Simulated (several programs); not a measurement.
What each method gives for Sr2HfO4 (I4/mmm)

Sr2HfO4 (I4/mmm) from a database of computed structures, relaxed with r2SCAN in the unnamed code, was computed with several methods. Space group I4/mmm (No. 139), tetragonal; a = 4.090 Å, c = 12.745 Å in the conventional setting, 15.23 Å³ an atom. Sr has 9 O at 2.40–2.90 Å; Hf has 6 O at 2.05–2.09 Å; O has 2 Hf at 2.05 Å and 4 Sr at 2.78 Å; O has 1 Hf at 2.09 Å and 5 Sr at 2.40–2.90 Å. No spin polarisation and no zero-point or thermal motion.

```xyz
7
Lattice="-2.0451 2.0451 6.3723 2.0451 -2.0451 6.3723 2.0451 2.0451 -6.3723" Properties=species:S:1:pos:R:3 pbc="T T T"
Sr    0.0000    0.0000    8.2510
Sr    0.0000    0.0000    4.4936
Hf    0.0000    0.0000    0.0000
O     0.0000    2.0451    0.0000
O     2.0451    0.0000    0.0000
O     0.0000    0.0000   10.6501
O     0.0000    0.0000    2.0944
```

Gaps and times are for a single point on this cell; volume and bulk modulus come from each method's own relaxation or energy curve at fixed shape, which is too stiff where a cell has free coordinates or axes. Times are rough, from shared hosts (AMD EPYC 9R45 96-Core Processor; Arm Neoverse V2; Intel Xeon Platinum 8488C), and each method has its own mesh and cell size. A dagger marks a closed or tiny gap in a crystal that DFT finds insulating: a failure of the method or a wrong SCF state. A double dagger marks a value from a curve with shape and coordinates held. The energy curve of PM7 (MOPAC) is jagged, so its SCF state, and with it the gap, is in doubt. PM6 (MOPAC), PM7 (MOPAC), GFN1-xTB (tblite), GFN2-xTB (tblite) treat a cluster of cells at its zone centre, which samples few k points: where these miss a band edge, the gap comes out too large for that reason alone. Gaps from k meshes are read at a limited set of points (mesh, symmetry points, PBE's band edges), so each method's own least gap may be somewhat smaller. xTB and the PM methods were fitted mostly to molecules, and can miss a solid's gap by electronvolts. Minimal bases can be far off for gaps. Times of the plane-wave rungs are withheld (a dash), since they come from other jobs, hosts and meshes; the meshes of hybrids and Hartree-Fock don't converge their gaps to the digits shown. d marks a direct gap, i an indirect one (no mark: not told apart), a dash a value that wasn't computed or didn't pass its checks.

```tsv
method	kind	gap (eV)	own volume (Å³/atom)	bulk modulus (GPa)	atoms computed	processor time
PBEsol	semilocal	–	15.03	–	7	–
light PBE (260 eV, its own mesh)	light plane-wave	3.70 i	–	–	7	2.8 s
PM7 (MOPAC)	semi-empirical	8.56	–	–	cluster	–
GFN1-xTB (tblite)	tight binding	2.57	–	–	cluster	–
PM6 (MOPAC)	semi-empirical	5.41	–	–	cluster	–
GFN2-xTB (tblite)	tight binding	0.00†	–	–	cluster	–
PBE	semilocal	3.74 i	15.58	129‡	7	–
r2SCAN	semilocal	4.28 i	15.23	142‡	7	–
PBE/SZV (CP2K)	small basis	1.41 d	16.43‡	121‡	7	–
PBE/DZVP (CP2K)	small basis	3.71 i	15.32‡	135‡	7	–
PBE+SOC	semilocal	3.73 i	–	–	7	–
HSE06	hybrid	5.27 i	–	–	7	–
PBE0	hybrid	6.02 i	–	–	7	–
```

Against HSE06 (5.27 eV) and with closed or daggered gaps left aside, the nearest gap at the points sampled is that of PM6 (MOPAC) (+0.14 eV) and the farthest that of PBE/SZV (CP2K) (-3.86 eV). HSE06 is only a yardstick of convenience: for gaps this wide it usually falls short of measured ones, so a larger value can be the better one.

Volumes against r2SCAN's: PBEsol -1.3 %, PBE +2.3 %.

Runs without a result: GLLB-SC (GPAW) (single point).

Only the rows marked +SOC include spin-orbit coupling.
